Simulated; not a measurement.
**BrCuH3N: one molecule under many settings**

Aim: run BrCuH3N under a spread of inputs, and see what each costs and gives.

The runs use an electronic-structure code, Gaussian basis; the settings change from run to run.

### 1 The molecule

An earlier PBE0-D4 in a triple-zeta def2 set relaxation fixed the geometry.

SMILES `[NH3+][Cu-][Br]`, 6 atoms, charge 0, spin multiplicity 1.

Atoms are counted from 1 here; the program's logs count them from 0.

Bond lengths: N1–Cu2 1.948 Å, N1–H4 1.015 Å, N1–H5 1.015 Å, N1–H6 1.015 Å, Cu2–Br3 2.213 Å. Angles: Cu2–N1–H4 111.4°, Cu2–N1–H5 111.5°, Cu2–N1–H6 111.5°, H4–N1–H5 107.4°, H4–N1–H6 107.4°, H5–N1–H6 107.4°, N1–Cu2–Br3 179.9°.

### 2 BHLYP/x2c-TZVPPall

Set apart from the defaults: high accuracy.

The input, in.yaml:

```yaml
crystal:
  periodic: [false, false, false]
  atoms:
    - {symbol: N, position_ang: [-0.800831, 0.001608, 0.192799]}
    - {symbol: Cu, position_ang: [1.089293, -0.025948, -0.276489]}
    - {symbol: Br, position_ang: [3.237325, -0.059525, -0.809525]}
    - {symbol: H, position_ang: [-1.232247, -0.905552, 0.047480]}
    - {symbol: H, position_ang: [-1.313361, 0.674881, -0.367719]}
    - {symbol: H, position_ang: [-0.938079, 0.250535, 1.167154]}
basis:
  gaussian: {orbitals: x2c-TZVPPall}
hamiltonian: {xc: {name: BHLYP}}
accuracy: high
output: {forces: true}
```

The run is started by

```
$ dft run in.yaml --threads 4 --pin off --events-out ev --progress --plain --max-ram 10444MiB
```

Log:

```text
Functional definition: BHLYP
  name "BHLYP"
  cite "Becke, J. Chem. Phys. 98, 1372 (1993) doi:10.1063/1.464304"
  cite "Becke, Phys. Rev. A 38, 3098 (1988) doi:10.1103/PhysRevA.38.3098"
  cite "Lee, Yang & Parr, Phys. Rev. B 37, 785 (1988) doi:10.1103/PhysRevB.37.785"
  parameter a = 0.5
  exchange = (1 - a)*b88_x + a*exact_x
  correlation = lyp_c
2971 factors; integrals over basis functions are off by at most 1.6e-8 eV
mean field evaluation 1: about -117483.2176 eV, gradient 7.0e1 eV
mean field evaluation 2: about -117448.6195 eV, gradient 2.2e2 eV
mean field evaluation 4: about -117489.1522 eV, gradient 6.4e0 eV
mean field evaluation 8: about -117489.2894 eV, gradient 6.1e-1 eV
mean field evaluation 16: about -117489.2905 eV, gradient 2.9e-4 eV
mean field -117489.29045126 eV, -4317.6517869826 hartree, gradient 1.1e-8 eV, S^2 0.000000; 0 other end points of the search recorded, 0 dependent functions left out
the calculation of the forces begins
reference -117489.29047655 eV, -4317.6517879119 hartree; 37, 37 occupied and 148, 148 virtual orbitals, 2971 factors
Total energy: -117489.29047655 eV, -4317.6517879119 hartree
Relativity: scalar
Atom 0 at    -0.800831     0.001608     0.192799 Å, force    -0.436987     0.005951     0.108528 eV/Å
Atom 1 at     1.089293    -0.025948    -0.276489 Å, force     0.016697    -0.000873    -0.004045 eV/Å
Atom 2 at     3.237325    -0.059525    -0.809525 Å, force     0.026660     0.000097    -0.006684 eV/Å
Atom 3 at    -1.232247    -0.905552     0.047480 Å, force     0.159611     0.369166     0.063033 eV/Å
Atom 4 at    -1.313361     0.674881    -0.367719 Å, force     0.193431    -0.273384     0.231486 eV/Å
Atom 5 at    -0.938079     0.250535     1.167154 Å, force     0.040588    -0.100957    -0.392319 eV/Å
Dipole moment:    -1.856460     0.027966     0.460812 e Å
```

Wall time 9 s (4 threads of Arm Neoverse V2, shared host); peak memory 0.92 GiB.

Largest force 0.450 eV/Å, dipole 9.19 D.

### 3 HF/STO-3G

Set apart from the defaults: high accuracy, the search for lower states set to off.

in.yaml, as its differences from that of step 2:

```diff
@@ -10,5 +10,6 @@
 basis:
-  gaussian: {orbitals: x2c-TZVPPall}
-hamiltonian: {xc: {name: BHLYP}}
+  gaussian: {orbitals: STO-3G}
+hamiltonian: {xc: {name: HF}}
 accuracy: high
+scf: {lower_state_search: off}
 output: {forces: true}
```

The command is unchanged.

Log (excerpt; [...] marks lines left out):

```text
Functional definition: HF
  name "HF"
  cite "Fock, Z. Phys. 61, 126 (1930) doi:10.1007/BF01340294"
  parent pbe
[...]
631 factors; integrals over basis functions are off by at most 1.4e-8 eV
[...]
mean field -114843.28200555 eV, -4220.4127701316 hartree, gradient 3.0e-8 eV, S^2 0.000000; 0 other end points of the search recorded, 0 dependent functions left out
[...]
reference -114843.28200555 eV, -4220.4127701316 hartree; 37, 37 occupied and 7, 7 virtual orbitals, 631 factors
Total energy: -114843.28200555 eV, -4220.4127701316 hartree
Atom 0 at    -0.800831     0.001608     0.192799 Å, force    -0.646169     0.004919     0.161031 eV/Å
Atom 1 at     1.089293    -0.025948    -0.276489 Å, force     0.328679     0.004429    -0.082796 eV/Å
Atom 2 at     3.237325    -0.059525    -0.809525 Å, force     1.660433    -0.028672    -0.411678 eV/Å
Atom 3 at    -1.232247    -0.905552     0.047480 Å, force    -0.515474    -0.840130    -0.106248 eV/Å
Atom 4 at    -1.313361     0.674881    -0.367719 Å, force    -0.587278     0.626762    -0.492818 eV/Å
Atom 5 at    -0.938079     0.250535     1.167154 Å, force    -0.240191     0.232691     0.932510 eV/Å
Dipole moment:    -1.398430     0.019444     0.347331 e Å
Checks for a lower state left out: stability, starts, cluster_reference, orbital_swaps, neighbouring_geometries, increment
```

Wall time 0.45 s (4 threads of Arm Neoverse V2, shared host).

Largest force 1.711 eV/Å, dipole 6.92 D.

### 4 B97M-V/cc-pVTZ-DK

Options: unrestricted orbitals, relativity set to none, the search for lower states set to full.

in.yaml, as its differences from that of step 3:

```diff
@@ -10,6 +10,5 @@
 basis:
-  gaussian: {orbitals: STO-3G}
-hamiltonian: {xc: {name: HF}}
-accuracy: high
-scf: {lower_state_search: off}
-output: {forces: true}
+  gaussian: {orbitals: cc-pVTZ-DK}
+magnetization: {spin_polarized: true, initial_magnetization: 0}
+hamiltonian: {xc: {name: B97M-V}, pseudopotentials: {relativity: none}}
+scf: {lower_state_search: full}
```

The command is unchanged.

Log (excerpt; [...] marks lines left out):

```text
Functional definition: B97M-V
  name "B97M-V"
  cite "Mardirossian & Head-Gordon, J. Chem. Phys. 142, 074111 (2015) doi:10.1063/1.4907719"
  cite "Becke, J. Chem. Phys. 107, 8554 (1997) doi:10.1063/1.475007"
  cite "Vydrov & Van Voorhis, J. Chem. Phys. 133, 244103 (2010) doi:10.1063/1.3521275"
  # Of w^i u^j: cxij and so on, Table III.
[...]
  gx(w, u) = cx00 + cx01*u + cx02*u^2 + (cx10 + cx11*u)*w
  gss(w, u) = css00 + css02*u^2 + css10*w + (css32*w^3 + css42*w^4)*u^2
  gos(w, u) = cos00 + cos01*u + cos03*u^3 + cos10*w + cos32*w^3*u^2
[...]
      + integral(e_c_pw_mod_opposite_spin*gos(b97_w_opposite, b97_u_opposite)) + vv10(b, c)
1267 factors; their error is unknown
[...]
mean field -115413.66120257 eV, -4241.3738190050 hartree, gradient 6.3e-5 eV, S^2 0.000000; 4 other end points of the search recorded, 0 dependent functions left out
reference -115413.66127092 eV, -4241.3738215171 hartree; 37, 37 occupied and 146, 146 virtual orbitals, 1267 factors
WARN: the results are in doubt because the basis set is contracted for relativity, which is off
Total energy: -115413.66127092 eV, -4241.3738215171 hartree
In doubt: the basis set is contracted for relativity, which is off
```

Wall time 36 s (4 threads of Arm Neoverse V2, shared host); peak memory 0.76 GiB.

⟨S²⟩ 0.000. The log holds a warning on this run.

### 5 wB97M-V/6-31G

Set apart from the defaults: a grid of angular degree 11, high accuracy.

in.yaml, as its differences from that of step 4:

```diff
@@ -10,5 +10,4 @@
 basis:
-  gaussian: {orbitals: cc-pVTZ-DK}
-magnetization: {spin_polarized: true, initial_magnetization: 0}
-hamiltonian: {xc: {name: B97M-V}, pseudopotentials: {relativity: none}}
-scf: {lower_state_search: full}
+  gaussian: {orbitals: 6-31G, final_grid: {core_spheres: 5, valence_spheres: 4, degree: 11}}
+hamiltonian: {xc: {name: wB97M-V}}
+accuracy: high
```

Same command.

Log (excerpt; [...] marks lines left out):

```text
Functional definition: wB97M-V
  name "wB97M-V"
  cite "Mardirossian & Head-Gordon, J. Chem. Phys. 144, 214110 (2016) doi:10.1063/1.4952647"
  cite "Becke, J. Chem. Phys. 107, 8554 (1997) doi:10.1063/1.475007"
  cite "Vydrov & Van Voorhis, J. Chem. Phys. 133, 244103 (2010) doi:10.1063/1.3521275"
  # Of w^i u^j: cxij and so on, Table III.
[...]
  gx(w, u) = 1 - cx + cx01*u + cx10*w
  gss(w, u) = css00 + css04*u^4 + css10*w + css20*w^2 + css43*w^4*u^3
  gos(w, u) = cos00 + cos10*w + (cos20 + cos21*u)*w^2 + (cos60 + cos61*u)*w^6
[...]
      + integral(e_c_pw_mod_opposite_spin*gos(b97_w_opposite, b97_u_opposite)) + vv10(b, c)
1358 factors; integrals over basis functions are off by at most 6.3e-9 eV
275 factors; integrals over basis functions are off by at most 2.6e-9 eV
[...]
mean field -116202.24519078 eV, -4270.3537460504 hartree, gradient 5.4e-8 eV, S^2 0.000000; 0 other end points of the search recorded, 0 dependent functions left out
reference -116202.24519547 eV, -4270.3537462228 hartree; 37, 37 occupied and 36, 36 virtual orbitals, 1358 factors
Total energy: -116202.24519547 eV, -4270.3537462228 hartree
```

Wall time 14 s (4 threads of Arm Neoverse V2, shared host); peak memory 0.26 GiB.

### 6 BLYP/ANO-RCC-VTZP

This run has atoms shaken by 0.08 Å, a grid of angular degree 47.

The input, in.yaml:

```yaml
crystal:
  periodic: [false, false, false]
  atoms:
    - {symbol: N, position_ang: [-0.765693, 0.038033, 0.127544]}
    - {symbol: Cu, position_ang: [1.082035, -0.040450, -0.222876]}
    - {symbol: Br, position_ang: [3.230395, -0.100703, -0.842343]}
    - {symbol: H, position_ang: [-1.129465, -1.035109, 0.009086]}
    - {symbol: H, position_ang: [-1.378323, 0.657468, -0.332149]}
    - {symbol: H, position_ang: [-1.024723, 0.424582, 1.102933]}
basis:
  gaussian: {orbitals: ANO-RCC-VTZP, final_grid: {core_spheres: 20, valence_spheres: 16, degree: 47}}
hamiltonian: {xc: {name: BLYP}}
```

The command is unchanged.

Log:

```text
Functional definition: BLYP
  name "BLYP"
  cite "Becke, Phys. Rev. A 38, 3098 (1988) doi:10.1103/PhysRevA.38.3098"
  cite "Lee, Yang & Parr, Phys. Rev. B 37, 785 (1988) doi:10.1103/PhysRevB.37.785"
  parameter beta = 0.0042
  parameter a = 0.04918
  parameter b = 0.132
  parameter c = 0.2533
  parameter d = 0.349
  exchange = b88_x(beta = beta)
  correlation = lyp_c(a = a, b = b, c = c, d = d)
1351 factors; their error is unknown
mean field evaluation 1: about -117489.1863 eV, gradient 7.9e1 eV
mean field evaluation 2: about -116840.2592 eV, gradient 6.1e2 eV
mean field evaluation 4: about -117498.4596 eV, gradient 2.3e1 eV
mean field evaluation 8: about -117498.9027 eV, gradient 3.6e-1 eV
mean field evaluation 16: about -117498.8561 eV, gradient 1.8e-4 eV
mean field -117498.85609331 eV, -4318.0033178440 hartree, gradient 5.6e-5 eV, S^2 0.000000; 0 other end points of the search recorded, 0 dependent functions left out
reference -117498.85645440 eV, -4318.0033311138 hartree; 37, 37 occupied and 137, 137 virtual orbitals, 1351 factors
Total energy: -117498.85645440 eV, -4318.0033311138 hartree
Relativity: scalar
```

It took 4.9 s on 4 threads of Arm Neoverse V2, shared host; peak memory 0.33 GiB.

### 7 LC-wPBE/x2c-TZVPPall

Set apart from the defaults: multiplicity 3, atoms shaken by 0.08 Å.

The input, in.yaml:

```yaml
crystal:
  periodic: [false, false, false]
  atoms:
    - {symbol: N, position_ang: [-0.712510, 0.126488, 0.201425]}
    - {symbol: Cu, position_ang: [1.052501, -0.049240, -0.322377]}
    - {symbol: Br, position_ang: [3.276921, -0.096687, -0.896217]}
    - {symbol: H, position_ang: [-1.402613, -0.943951, 0.030860]}
    - {symbol: H, position_ang: [-1.293140, 0.564493, -0.277394]}
    - {symbol: H, position_ang: [-1.043572, 0.381690, 1.174387]}
basis:
  gaussian: {orbitals: x2c-TZVPPall}
magnetization: {spin_polarized: true, initial_magnetization: 2}
hamiltonian: {xc: {name: LC-wPBE}}
output: {forces: true}
```

Launched as before.

Log (excerpt; [...] marks lines left out):

```text
Functional definition: LC-wPBE
  name "LC-wPBE"
  cite "Vydrov & Scuseria, J. Chem. Phys. 125, 234109 (2006) doi:10.1063/1.2409292"
  cite "Heyd & Scuseria, J. Chem. Phys. 120, 7274 (2004) doi:10.1063/1.1668634"
  cite "Ernzerhof & Perdew, J. Chem. Phys. 109, 3313 (1998) doi:10.1063/1.476928"
  cite "Perdew, Burke & Ernzerhof, Phys. Rev. Lett. 77, 3865 (1996) doi:10.1103/PhysRevLett.77.3865"
  parent pbe
[...]
1206 factors; their error is unknown
271 factors; integrals over basis functions are off by at most 1.6e-4 eV
[...]
mean field -117472.34164232 eV, -4317.0289297424 hartree, gradient 3.3e-6 eV, S^2 2.007698; 6 other end points of the search recorded, 0 dependent functions left out
[...]
reference -117472.34164234 eV, -4317.0289297428 hartree; 38, 36 occupied and 147, 149 virtual orbitals, 1206 factors
Total energy: -117472.34164234 eV, -4317.0289297428 hartree
Relativity: scalar
Atom 0 at    -0.712510     0.126488     0.201425 Å, force     2.920194    -6.943404     7.216221 eV/Å
Atom 1 at     1.052501    -0.049240    -0.322377 Å, force     1.529193     0.264722    -0.658492 eV/Å
Atom 2 at     3.276921    -0.096687    -0.896217 Å, force    -0.650256    -0.100190     0.257395 eV/Å
Atom 3 at    -1.402613    -0.943951     0.030860 Å, force     1.380600     1.139038     0.314911 eV/Å
Atom 4 at    -1.293140     0.564493    -0.277394 Å, force    -6.184930     5.883352    -6.447057 eV/Å
Atom 5 at    -1.043572     0.381690     1.174387 Å, force     1.005200    -0.243517    -0.682977 eV/Å
Dipole moment:    -0.627958     0.193032     0.322570 e Å
```

Wall time 14 s (4 threads of Arm Neoverse V2, shared host); peak memory 0.64 GiB.

Largest force 10.697 eV/Å, dipole 3.52 D, ⟨S²⟩ 2.008.

### 8 r2SCANh/x2c-TZVPPall

Options: charge +1, multiplicity 2, density fitting with def2-universal-jkfit, the search for lower states set to off.

The input, in.yaml:

```yaml
crystal:
  periodic: [false, false, false]
  atoms:
    - {symbol: N, position_ang: [-0.800831, 0.001608, 0.192799]}
    - {symbol: Cu, position_ang: [1.089293, -0.025948, -0.276489]}
    - {symbol: Br, position_ang: [3.237325, -0.059525, -0.809525]}
    - {symbol: H, position_ang: [-1.232247, -0.905552, 0.047480]}
    - {symbol: H, position_ang: [-1.313361, 0.674881, -0.367719]}
    - {symbol: H, position_ang: [-0.938079, 0.250535, 1.167154]}
basis:
  gaussian: {orbitals: x2c-TZVPPall, fitting: {mean_field: def2-universal-jkfit}}
total_charge: 1
magnetization: {spin_polarized: true, initial_magnetization: 1}
hamiltonian: {xc: {name: r2SCANh}}
scf: {lower_state_search: off}
```

Launched as before.

Log (excerpt; [...] marks lines left out):

```text
Functional definition: r2SCANh
  name "r2SCANh"
  cite "Bursch, Neugebauer, Ehlert & Grimme, J. Chem. Phys. 156, 134105 (2022) doi:10.1063/5.0086040"
  cite "Furness, Kaplan, Ning, Perdew & Sun, J. Phys. Chem. Lett. 11, 8208 (2020) doi:10.1021/acs.jpclett.0c02405"
  cite "Furness, Kaplan, Ning, Perdew & Sun, J. Phys. Chem. Lett. 11, 9248 (2020) doi:10.1021/acs.jpclett.0c03077"
  parent r2scan
[...]
661 factors; integrals over basis functions are off by at most 8.5e-1 eV
[...]
mean field -117481.66251283 eV, -4317.3714654157 hartree, gradient 3.7e-6 eV, S^2 0.755918; 0 other end points of the search recorded, 0 dependent functions left out
reference -117481.66252597 eV, -4317.3714658985 hartree; 37, 36 occupied and 148, 149 virtual orbitals, 661 factors
Total energy: -117481.66252597 eV, -4317.3714658985 hartree
Relativity: scalar
Checks for a lower state left out: stability, starts, cluster_reference, orbital_swaps, neighbouring_geometries, increment
```

Wall time 64 s (4 threads of Arm Neoverse V2, shared host); peak memory 0.73 GiB.

⟨S²⟩ 0.756.

### 9 B3LYP5/pcseg-2

Options: unrestricted orbitals, a point charge of 2.00 e beside it.

in.yaml, as its differences from that of step 8:

```diff
@@ -10,6 +10,5 @@
 basis:
-  gaussian: {orbitals: x2c-TZVPPall, fitting: {mean_field: def2-universal-jkfit}}
-total_charge: 1
-magnetization: {spin_polarized: true, initial_magnetization: 1}
-hamiltonian: {xc: {name: r2SCANh}}
-scf: {lower_state_search: off}
+  gaussian: {orbitals: pcseg-2, point_charges: [{charge: 2.00, position_ang: [7.041, 0.294, -0.211]}]}
+magnetization: {spin_polarized: true, initial_magnetization: 0}
+hamiltonian: {xc: {name: B3LYP5}}
+output: {forces: true}
```

Same command.

Log (excerpt; [...] marks lines left out):

```text
Functional definition: B3LYP5
  name "B3LYP5"
  cite "Stephens, Devlin, Chabalowski & Frisch, J. Phys. Chem. 98, 11623 (1994) doi:10.1021/j100096a001"
  cite "Becke, Phys. Rev. A 38, 3098 (1988) doi:10.1103/PhysRevA.38.3098"
  cite "Lee, Yang & Parr, Phys. Rev. B 37, 785 (1988) doi:10.1103/PhysRevB.37.785"
  cite "Vosko, Wilk & Nusair, Can. J. Phys. 58, 1200 (1980) doi:10.1139/p80-159"
[...]
1177 factors; their error is unknown
[...]
mean field -116228.73399647 eV, -4271.3271917047 hartree, gradient 8.2e-6 eV, S^2 0.000000; 0 other end points of the search recorded, 0 dependent functions left out
[...]
reference -116228.73421941 eV, -4271.3271998976 hartree; 37, 37 occupied and 134, 134 virtual orbitals, 1177 factors
Total energy: -116228.73421941 eV, -4271.3271998976 hartree
Atom 0 at    -0.800831     0.001608     0.192799 Å, force     0.157795    -0.003579    -0.042116 eV/Å
Atom 1 at     1.089293    -0.025948    -0.276489 Å, force    -0.624485     0.023225     0.206408 eV/Å
Atom 2 at     3.237325    -0.059525    -0.809525 Å, force     1.905014     0.097481     0.001098 eV/Å
Atom 3 at    -1.232247    -0.905552     0.047480 Å, force    -0.091589    -0.036582     0.004772 eV/Å
Atom 4 at    -1.313361     0.674881    -0.367719 Å, force    -0.093593     0.025584    -0.012032 eV/Å
Atom 5 at    -0.938079     0.250535     1.167154 Å, force    -0.086431     0.006239     0.040400 eV/Å
Dipole moment:    -2.643705    -0.005492     0.485503 e Å
```

Run time: 4.3 s. Hardware: 4 threads of Arm Neoverse V2, shared host; peak memory 0.59 GiB.

Largest force 1.908 eV/Å, dipole 12.91 D, ⟨S²⟩ 0.000.

### 10 The runs in one table

```csv
level,charge,multiplicity,geometry,functions,energy (eV),time
BHLYP/x2c-TZVPPall,0,1,relaxed,185,-117489.290,9 s
HF/STO-3G,0,1,relaxed,44,-114843.282,0.45 s
B97M-V/cc-pVTZ-DK,0,1,relaxed,183,-115413.661,36 s
wB97M-V/6-31G,0,1,relaxed,73,-116202.245,14 s
BLYP/ANO-RCC-VTZP,0,1,shaken,174,-117498.856,4.9 s
LC-wPBE/x2c-TZVPPall,0,3,shaken,185,-117472.342,14 s
r2SCANh/x2c-TZVPPall,1,2,relaxed,185,-117481.663,64 s
B3LYP5/pcseg-2,0,1,"relaxed, point charge",171,-116228.734,4.3 s
```

### 11 Summary of results

| quantity | value |
| --- | --- |
| runs | 8 |
| quickest | HF/STO-3G, 0.45 s |
| slowest | r2SCANh/x2c-TZVPPall, 64 s |
| spread of total energies, same state and geometry | 2646.0 eV |
| dipole, same state and geometry | 6.92 to 9.19 D |

In words: Run time spans a factor of 142, from HF/STO-3G to r2SCANh/x2c-TZVPPall. The jobs differ in tasks and options as well as level. Total energies at one charge and spin differ by 2646 eV between levels, so only differences within one level mean anything. At the PBE0-D4/def2-TZVP geometry and in the same state, runs without warnings or point charges leave forces up to 1.71 eV/Å (HF/STO-3G).
